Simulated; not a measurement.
**RbTe: a trial structure relaxed**

Where does RbTe go from the start given, structure listed in a database for this formula (P-62m, No. 189)?

Program: an electronic-structure code. Level of theory: DFT PBE, scalar-relativistic, plane waves, PAW. These are calculated values, not measurements.

## 1. Starting point

The structure is hexagonal, space group P-62m (No. 189). Conventional cell: a = 9.990 Å, b = 9.990 Å, c = 6.728 Å, α = 90.00°, β = 90.00°, γ = 120.00°. Rb (site symmetry m2m) has 6 Te at 3.74 to 3.80 Å as nearest neighbours. Rb (site symmetry m2m) is surrounded by 6 Te at 3.69 to 3.73 Å. Around Te (site symmetry 3m) lie 1 Te at 2.80 Å and 6 Rb at 3.73 to 3.74 Å. Around Te (site symmetry 3) lie 2 Te at 2.81 to 3.92 Å and 6 Rb at 3.69 to 3.80 Å.

Structure file:

```
Rb Te
1.0
     9.98961    0.00000    0.00000
    -4.99481    8.65126    0.00000
     0.00000    0.00000    6.72769
Rb Te
6 6
Direct
  0.65231 0.00000 0.00000
  0.34769 0.34769 0.00000
  0.00000 0.65231 0.00000
  0.31734 0.00000 0.50000
  0.68266 0.68266 0.50000
  0.00000 0.31734 0.50000
  0.00000 0.00000 0.20780
  0.00000 0.00000 0.79220
  0.33333 0.66667 0.29136
  0.33333 0.66667 0.70864
  0.66667 0.33333 0.70864
  0.66667 0.33333 0.29136
```

## 2. A first look at the start

input.yaml

```yaml
crystal:
  lattice:
    - [9.9896100764, 0.0, 0.0]
    - [-4.9948050382, 8.6512561001, 0.0]
    - [0.0, 0.0, 6.72769179]
  atoms:
    - { symbol: Rb, position: [0.65231318, 0.0, 0.0] }
    - { symbol: Rb, position: [0.34768682, 0.34768682, 0.0] }
    - { symbol: Rb, position: [0.0, 0.65231318, 0.0] }
    - { symbol: Rb, position: [0.31734236, 0.0, 0.5] }
    - { symbol: Rb, position: [0.68265764, 0.68265764, 0.5] }
    - { symbol: Rb, position: [0.0, 0.31734236, 0.5] }
    - { symbol: Te, position: [0.0, 0.0, 0.20779507] }
    - { symbol: Te, position: [0.0, 0.0, 0.79220493] }
    - { symbol: Te, position: [0.33333333, 0.66666667, 0.29136052] }
    - { symbol: Te, position: [0.33333333, 0.66666667, 0.70863948] }
    - { symbol: Te, position: [0.66666667, 0.33333333, 0.70863948] }
    - { symbol: Te, position: [0.66666667, 0.33333333, 0.29136052] }
basis:
  ecutwfc: 420
kpoints:
  mp_grid: { grid: [3, 3, 4] }
hamiltonian:
  xc: pbe
scf:
  occupations: { method: gaussian, width: 0.1 }
  lower_state_search: "off"
output:
  forces: true
  stress: true
  eigenvalues: true
```

On the command line:

```console
$ dft run input.yaml --threads 1 --pin off --max-ram 2560MiB --backend cpu --events-out ev --progress --plain --runs-dir out
```

The program printed, cut to the lines that bear on the results:

```text
Warning: RAYON_NUM_THREADS=1 ignored (pool sized by the plan → 1); use --threads N
[...]
Pseudopotentials: kind: paw
Pseudopotential: Rb, paw, valence charge 9, recommended cutoff 420 eV (normal), Rb.paw
Pseudopotential: Te, paw, valence charge 16, recommended cutoff 420 eV (normal), Te.paw
Functional definition: PBE
[...]
Crystal: 12 atoms, lattice volume = 581.425 Å³
Basis set: ecut = 420 eV, 11363 PW (Γ), exchange–correlation on 144×144×90 points (8 copies of the dense FFT grid, shifted against one another)
Bands: 90, of which v1, the nominal top of the filled ones, is band 75 counted from 1 (74 counted from 0)
Symmetry: 12 space group operations
Space group: P-62m (ITA 189), of the structure as read, at distance tolerance 8.3e-5 Å
k-points: 9 of 36 (time reversal used)
[...]
SCF iter   1: F=—  HF=-61494.005100 eV  |F-HF|=—  |Δ(HF+E_count)|=         —  Δρ=1.00e-3  dr2=7.09e-3  ethr=1.77e-3  ⟨swp⟩=9.8  Hψ=3785  notcnv=0  defer=7
[...]
SCF iter   7: F=-61494.001599 eV  HF=-61494.001599 eV  |F-HF|=6.99e-8  |Δ(HF+E_count)|=   6.09e-7  Δρ=1.27e-6  dr2=1.79e-8  ethr=6.67e-11  ⟨swp⟩=12.2  Hψ=3600  notcnv=0
[...]
SCF converged after 7 iterations
Free energy (F): -61494.001599 eV
[...]
E sigma→0 (E₀):  -61494.001597 eV
Entropy (-TS):   -0.000004 eV (-0.000 meV/atom)
Fermi energy:    4.186759 eV
[...]
--- Forces (eV/Å), atoms counted from 1 ---
  atom   1  Rb    -0.01094145     0.00000000     0.00000000
  atom   2  Rb     0.00547073     0.00947557     0.00000000
  atom   3  Rb     0.00547073    -0.00947557     0.00000000
  atom   4  Rb     0.00841929     0.00000000     0.00000000
  atom   5  Rb    -0.00420964    -0.00729132     0.00000000
  atom   6  Rb    -0.00420964     0.00729132     0.00000000
  atom   7  Te    -0.00000000     0.00000000     0.10807787
  atom   8  Te    -0.00000000     0.00000000    -0.10807787
[...]
--- Stress (GPa, compression-positive) ---
        0.294031       0.000000       0.000000
        0.000000       0.294031       0.000000
        0.000000       0.000000       0.392618
  P = ⅓ Tr σ = 0.3269 GPa (3.269 kbar)
--- Band table (eV; the first three rows and the last of 9) ---
[...]
```

Run time: 38 s. Hardware: 1 thread of Arm Neoverse V2, shared host; peak memory 0.8 GiB.

The probe gives pressure 0.3 GPa, largest force 0.14 eV/Å, gap on this mesh 0.53 eV. By this gap the next run takes a mesh of 6×6×6 and a smearing of 0.02 eV.

## 3. Relaxing cell and atoms

input.yaml, as its differences from that of step 2:

```diff
@@ -21,3 +21,3 @@
 kpoints:
-  mp_grid: { grid: [3, 3, 4] }
+  mp_grid: { grid: [6, 6, 6] }
 hamiltonian:
@@ -25,4 +25,3 @@
 scf:
-  occupations: { method: gaussian, width: 0.1 }
-  lower_state_search: "off"
+  occupations: { method: gaussian, width: 0.02 }
 output:
@@ -31 +30,10 @@
   eigenvalues: true
+  write_density: true
+  write_potential: true
+  elf: true
+  volumetric_format: npy
+relax:
+  adjacent_minimum: "off"
+  f_tol: 0.01
+  max_steps: 80
+  cell: { stress_tol: 0.05 }
```

On the command line:

```console
$ dft run input.yaml --threads 1 --pin off --max-ram 2560MiB --backend cpu --events-out ev --progress --plain --runs-dir out
```

The program printed:

```text
Warning: RAYON_NUM_THREADS=1 ignored (pool sized by the plan → 1); use --threads N
Engine: dft, aarch64-unknown-linux-gnu
[... 4 set-up lines as earlier in the session ...]
  parameter kappa = 0.804
  parameter beta = 0.06672455060314922
  exchange = pbe_x(kappa = kappa, mu = beta*pi^2/3)
  correlation = pbe_c(beta = beta)
Crystal: 12 atoms, lattice volume = 581.425 Å³
Basis set: ecut = 420 eV, 11363 PW (Γ), exchange–correlation on 144×144×90 points (8 copies of the dense FFT grid, shifted against one another)
Bands: 90, of which v1, the nominal top of the filled ones, is band 75 counted from 1 (74 counted from 0)
[... 2 set-up lines as earlier in the session ...]
k-points: 28 of 216 (time reversal used)
Non-local potential: Rb, projectors of the file, l = 0: 3, l = 1: 2, l = 2: 2
Non-local potential: Te, projectors of the file, l = 0: 2, l = 1: 2, l = 2: 2, l = 3: 2
PAW form: soft (Blöchl's): semilocal exchange-correlation on the pseudo side does not see the compensation charge
PAW one-centre angular grid: Rb, 110 points (default); XC on 64 Gauss nodes
PAW one-centre angular grid: Te, 590 points (default); XC on 64 Gauss nodes
Initial density: superposition of atomic densities (neutral atoms: chi_scale 0, normalization atom), corrected by the library's trained network
Initial wavefunctions: pseudopotential atomic-orbital guess
Functional: x = pbe(κ = 0.804, μ = 0.2195149727645171), c = pbe(β = 0.06672455060314922)
SCF iter   1: F=—  HF=-61494.018137 eV  |F-HF|=—  |Δ(HF+E_count)|=         —  Δρ=9.66e-4  dr2=6.46e-3  ethr=1.77e-3  ⟨swp⟩=9.7  Hψ=11003  notcnv=0  defer=47
preconditioner: auto → Resta (q_TF=auto, 2.177 Å⁻¹)  ε∞=2.6  [insulator: Δε(μ)=0.538 eV  Ē_g=10.816 eV  σ=0.020 eV  W_gap=1.00  n_scr=106 (ndim 8)  ℏωp=13.6 eV  f_vac=0.176  D(μ)=0.00/eV (n_scr^D=0)  ε∞_Penn≈2.6]
SCF iter   2: F=—  HF=-61494.014941 eV  |F-HF|=—  |Δ(HF+E_count)|=   3.20e-3  Δρ=5.07e-4  dr2=2.84e-3  ethr=4.30e-6  ⟨swp⟩=3.0  Hψ=6300  notcnv=0  defer=220
SCF iter   3: F=—  HF=-61494.015193 eV  |F-HF|=—  |Δ(HF+E_count)|=   2.52e-4  Δρ=2.62e-4  dr2=5.38e-4  ethr=1.89e-6  ⟨swp⟩=2.0  Hψ=2720  notcnv=0  defer=220
SCF iter   4: F=—  HF=-61494.015528 eV  |F-HF|=—  |Δ(HF+E_count)|=   3.34e-4  Δρ=1.09e-4  dr2=1.10e-4  ethr=3.59e-7  ⟨swp⟩=3.0  Hψ=4362  notcnv=0  defer=220
SCF iter   5: F=—  HF=-61494.015584 eV  |F-HF|=—  |Δ(HF+E_count)|=   5.64e-5  Δρ=5.21e-5  dr2=2.01e-5  ethr=7.31e-8  ⟨swp⟩=2.4  Hψ=3634  notcnv=0  defer=220
SCF iter   6: F=—  HF=-61494.015390 eV  |F-HF|=—  |Δ(HF+E_count)|=   1.94e-4  Δρ=1.99e-5  dr2=2.59e-6  ethr=1.34e-8  ⟨swp⟩=3.0  Hψ=4419  notcnv=0  defer=220
SCF iter   7: F=-61494.015390 eV  HF=-61494.015390 eV  |F-HF|=8.80e-10  |Δ(HF+E_count)|=   1.69e-7  Δρ=3.29e-6  dr2=6.56e-8  ethr=6.67e-11  ⟨swp⟩=18.9  Hψ=24006  notcnv=0
SCF 1 converged in 7 iterations: F = -61494.015390 eV  dr2 = 6.56e-8
relax step   1: F+E_penalty+E_count = -61494.01538966 eV  Δ(F+E_penalty+E_count) = +0.000e0 eV  max|allowed force component| = 1.638e-1 eV/Å  Δτ_max = 0.0000 Å  P = +0.317 GPa  Ω = 581.425 Å³  (7 SCF iters, dr2 threshold 1.00e-7 eV, accepted)
[... 12 lines left out ...]
relax step   2: F+E_penalty+E_count = -61494.02925863 eV  Δ(F+E_penalty+E_count) = -1.387e-2 eV  max|allowed force component| = 3.068e-2 eV/Å  Δτ_max = 0.0142 Å  P = +0.124 GPa  Ω = 585.630 Å³  energy of the carried Pulay correction = -2.069e-4 eV  (5 SCF iters, dr2 threshold 1.20e-6 eV, accepted)
[... 11 lines left out ...]
relax step   3: F+E_penalty+E_count = -61494.03429784 eV  Δ(F+E_penalty+E_count) = -5.039e-3 eV  max|allowed force component| = 9.408e-3 eV/Å  Δτ_max = 0.0145 Å  P = -0.015 GPa  Ω = 590.465 Å³  energy of the carried Pulay correction = -4.430e-4 eV  (6 SCF iters, dr2 threshold 7.34e-8 eV, accepted)
[... 11 lines left out ...]
relax step   4: F+E_penalty+E_count = -61494.03467078 eV  Δ(F+E_penalty+E_count) = -3.729e-4 eV  max|allowed force component| = 9.455e-3 eV/Å  Δτ_max = 0.0000 Å  P = -0.015 GPa  Ω = 590.465 Å³  stress off target by 2.76e-2 GPa  SCF on the basis re-selected at this cell (its energy is not comparable with the rows above)  (6 SCF iters)
basis re-selected at this cell: Δ(F+E_penalty+E_count) = -3.729e-4 eV, ΔP = -0.000 GPa vs the last step (what re-selecting the basis moved, of the pressure what is left beyond the Pulay correction that the steps carried, after the strain that the cell walked since its last selection, with what the two solves' SCF thresholds leave and, on support functions, any second-order correction that the steps lacked; it is no measure of the basis error at this ecutwfc). This SCF's stress stands 2.76e-2 GPa from its target on what of the cell is left free (relax.cell.stress_tol is 5.00e-2 GPa) and its largest allowed force component is 9.46e-3 eV/Å (relax.f_tol is 1.00e-2 eV/Å): within both
SCF converged after 6 iterations
Free energy (F): -61494.034671 eV
Harris-Foulkes:  -61494.034671 eV  (|F-HF|=1.09e-10)
Internal energy: -61494.034671 eV  (E = F + TS)
E sigma→0 (E₀):  -61494.034671 eV
Fermi energy:    4.039723 eV
--- Per-component energies (eV) ---
  E_band       = -2446.734368
  E_kinetic    = 2239.462746
  E_local      = -14676.893457  (includes V_loc(G=0)·N_el)
  E_nonlocal   = -821.495822
  E_hartree    = 7383.016308
  E_xc         = -1530.201925
  E_vxc        = -1447.304099  (∫ρ·V_xc dr)
  E_paw        = -43684.722376  (= ΣΔE_a)
  E_vpaw       = -2506.535944  (= ΣTr[D̂ρ^β])
  E_aug_tail   = -0.001099  (compensation charges beyond the density's cutoff)
  E_ewald      = -10403.199045
  E_smearing   = -0.000000  (= −TS)
  E_closure    = 0.000000  (closes the sum)
  Σ components = -61494.034671   (vs F -61494.034671, Δ=0.00e0)
--- Forces (eV/Å), atoms counted from 1 ---
  atom   1  Rb     0.00089007     0.00000000    -0.00000000
  atom   2  Rb    -0.00044504    -0.00077082    -0.00000000
  atom   3  Rb    -0.00044504     0.00077082    -0.00000000
  atom   4  Rb    -0.00110467    -0.00000000     0.00000000
  atom   5  Rb     0.00055233     0.00095667     0.00000000
  atom   6  Rb     0.00055233    -0.00095667     0.00000000
  atom   7  Te    -0.00000000     0.00000000     0.00945513
  atom   8  Te     0.00000000     0.00000000    -0.00945513
  atom   9  Te    -0.00000000    -0.00000000    -0.00145730
  atom  10  Te    -0.00000000     0.00000000     0.00145730
  atom  11  Te    -0.00000000     0.00000000     0.00145730
  atom  12  Te    -0.00000000     0.00000000    -0.00145730
  max |Σ_I F_I| component: 2.57e-18 eV/Å
--- Stress (GPa, compression-positive) ---
       -0.008134       0.000000      -0.000000
        0.000000      -0.008134       0.000000
       -0.000000       0.000000      -0.027627
  P = ⅓ Tr σ = -0.0146 GPa (-0.146 kbar)
--- Band table (eV; the first three rows and the last of 28) ---
  k-point 0: bands = ["-32.1613", "-32.1513", "-32.1513", "-32.0385", "-32.0342", "-32.0342", "-32.0279", "-32.0279", "-32.0202", "-32.0202", "-32.0202", "-32.0202", "-31.9921", "-31.9921", "-31.9862", "-31.9862", "-31.9862", "-31.9862", "-31.7593", "-31.7593", "-31.7559", "-31.7559", "-31.7519", "-31.7519", "-31.7519", "-31.7519", "-31.7487", "-31.7487", "-31.7487", "-31.7487", "-23.0293", "-23.0286", "-23.0286", "-22.9139", "-22.9134", "-22.9134", "-7.6150", "-7.6040", "-7.2342", "-7.1693", "-7.1539", "-7.1539", "-7.1479", "-7.1479", "-7.1380", "-7.1380", "-7.0833", "-7.0518", "-7.0518", "-7.0502", "-7.0502", "-7.0280", "-7.0280", "-7.0242", "-6.9861", "-6.5295", "-6.4935", "-4.9218", "-4.9210", "-4.8215", "0.3111", "0.4242", "0.4653", "1.8415", "1.8415", "1.8782", "1.8782", "2.1042", "2.1042", "3.5866", "3.5866", "3.6058", "3.6058", "3.8123", "3.8123", "5.7173", "7.1020", "7.1020", "7.1730", "7.1836", "7.1836", "7.1853", "7.2298", "8.0121", "8.1022", "8.1022", "8.5505", "8.5505", "8.7228", "8.7228"]
[... 3 lines left out ...]
--- Relaxed structure (3 steps of the walk, 3 accepted, 1 SCFs on fresh bases) ---
  F+E_penalty+E_count = -61494.03467078 eV   max|allowed force component| = 9.455e-3 eV/Å   (the final SCF, on the basis selected at the relaxed cell)
  cell:  # Å, volume = 590.4647 Å³
    - [10.10788229349597, 0.0, 0.0]
    - [-5.053941146747985, 8.753682844630426, 0.0]
    - [0.0, 0.0, 6.673335450932021]
  atoms:
    - { symbol: Rb, position: [0.6538854458736238, 3.3419491457054116e-20, -2.148735319290451e-20] }
    - { symbol: Rb, position: [0.34611455412637615, 0.34611455412637615, -2.148735319290451e-20] }
    - { symbol: Rb, position: [0.0, 0.6538854458736238, -2.148735319290451e-20] }
    - { symbol: Rb, position: [0.32005784239016893, 3.3419491457054116e-20, 0.5000000000000001] }
    - { symbol: Rb, position: [0.6799421576098311, 0.6799421576098311, 0.5000000000000001] }
    - { symbol: Rb, position: [0.0, 0.32005784239016893, 0.5000000000000001] }
    - { symbol: Te, position: [9.474213582685689e-21, 3.34194914570541e-20, 0.21136606090396381] }
    - { symbol: Te, position: [9.474213582685682e-21, 3.341949145705409e-20, 0.7886339390960365] }
    - { symbol: Te, position: [0.33333333333333337, 0.6666666666666667, 0.28756175062882505] }
    - { symbol: Te, position: [0.33333333333333337, 0.6666666666666667, 0.7124382493711752] }
    - { symbol: Te, position: [0.6666666666666667, 0.33333333333333337, 0.7124382493711752] }
    - { symbol: Te, position: [0.6666666666666667, 0.33333333333333337, 0.28756175062882505] }
```

It took 12 min on 1 thread of Arm Neoverse V2, shared host; peak memory 1.3 GiB.

The steps of the relaxation:

```
step  E - E(step 1) (eV/cell)  largest force component (eV/Å)  pressure (GPa)  volume (Å³)
   1                   0.0000                          0.1638            0.32       581.43
   2                  -0.0139                          0.0307            0.12       585.63
   3                  -0.0189                          0.0094           -0.01       590.46
   4                  -0.0193                          0.0095           -0.01       590.46
```

Step 1 is the start. Step 4 repeats the geometry before it on a plane-wave basis chosen anew for that cell, so its energy need not be comparable with the rows above.

|  | before | after | change |
| --- | --- | --- | --- |
| a (Å) | 9.990 | 10.108 | +1.2 % |
| b (Å) | 9.990 | 10.108 | +1.2 % |
| c (Å) | 6.728 | 6.673 | -0.8 % |
| volume (Å³/atom) | 48.45 | 49.21 | +1.6 % |
| shortest distance (Å) | 2.796 | 2.821 | +0.9 % |
| space group (0.01 Å) | P-62m | P-62m | same |

Forces and stress were held to the start's 12 operations: a distortion of lower symmetry was not tested.

Density in a lattice plane of the grid's cell (edges 10.11 and 6.67 Å, at 0.000 of the third edge), which holds Rb and Te.

Ten even steps from ' ' (0.00 e/Å³) to '@' (17.04 e/Å³):
```
                              ....              
==::                                          ::
@@++                                          ++
--..                                          ..
                                                
              ....                              
                  ..                            
              ....                              
                                                
--..                                          ..
@@++                                          ++
==::                                          ::
                              ....              
                                  ..            
```
Columns run along the first of these edges and rows up along the second, over one cell in 24 and 14 even steps from the bottom left corner. Atoms in the plane (fractional): Rb at (0.65, 1.00), Rb at (0.32, 0.50), Te at (0.00, 0.21), Te at (0.00, 0.79).

ELF in the same plane.

Ten even steps from '0' (0.00) to '9' (0.87):
```
445531000000179879811554
025874000000027998305852
005883000000001342028850
136960034200000000049963
557711799840000000047875
443105987993000000012344
000007920994000000000000
443105987993000000012344
557711799840000000047875
136960034200000000049963
005883000000001342028850
025874000000027998305852
445531000000179879811554
765310000000289208920256
```
Columns run along the first of these edges and rows up along the second, over one cell in 24 and 14 even steps from the bottom left corner. Atoms in the plane (fractional): Rb at (0.65, 1.00), Rb at (0.32, 0.50), Te at (0.00, 0.21), Te at (0.00, 0.79).

Both are smooth fields of the valence electrons: close to the nuclei they are not physical.

Maxima of ELF outside the ion cores: 0.85 beside Te, off the lines to its neighbours, 1.4 Å from Te; 0.63 on the Te–Te line, 1.4 Å from Te.

## 4. Results

Formation energies count from the elements, computed with the same settings in runs not shown here.

```
                          quantity                                                                         value
                              cell  a = 10.108 Å, b = 10.108 Å, c = 6.673 Å, α = 90.00°, β = 90.00°, γ = 120.00°
                       space group                                                               P-62m (No. 189)
                            volume                                                                 49.21 Å³/atom
                   gap on the mesh                                                                       0.45 eV
formation energy from the elements                                                                -0.849 eV/atom
```

What this shows: The space group stayed P-62m, and from the first guess the volume went from 48.45 to 49.21 Å³/atom. With -0.85 eV/atom it lies under the elements, which doesn't yet make it stable against other compounds of them. Spin-orbit coupling is left out, which matters for the bands of Te.

The gaps are Kohn-Sham values of a semilocal functional, not quasiparticle or optical gaps. Such gaps usually fall short of the measured ones; spin-orbit coupling, left out here, narrows gaps with Te, so the two errors partly cancel.
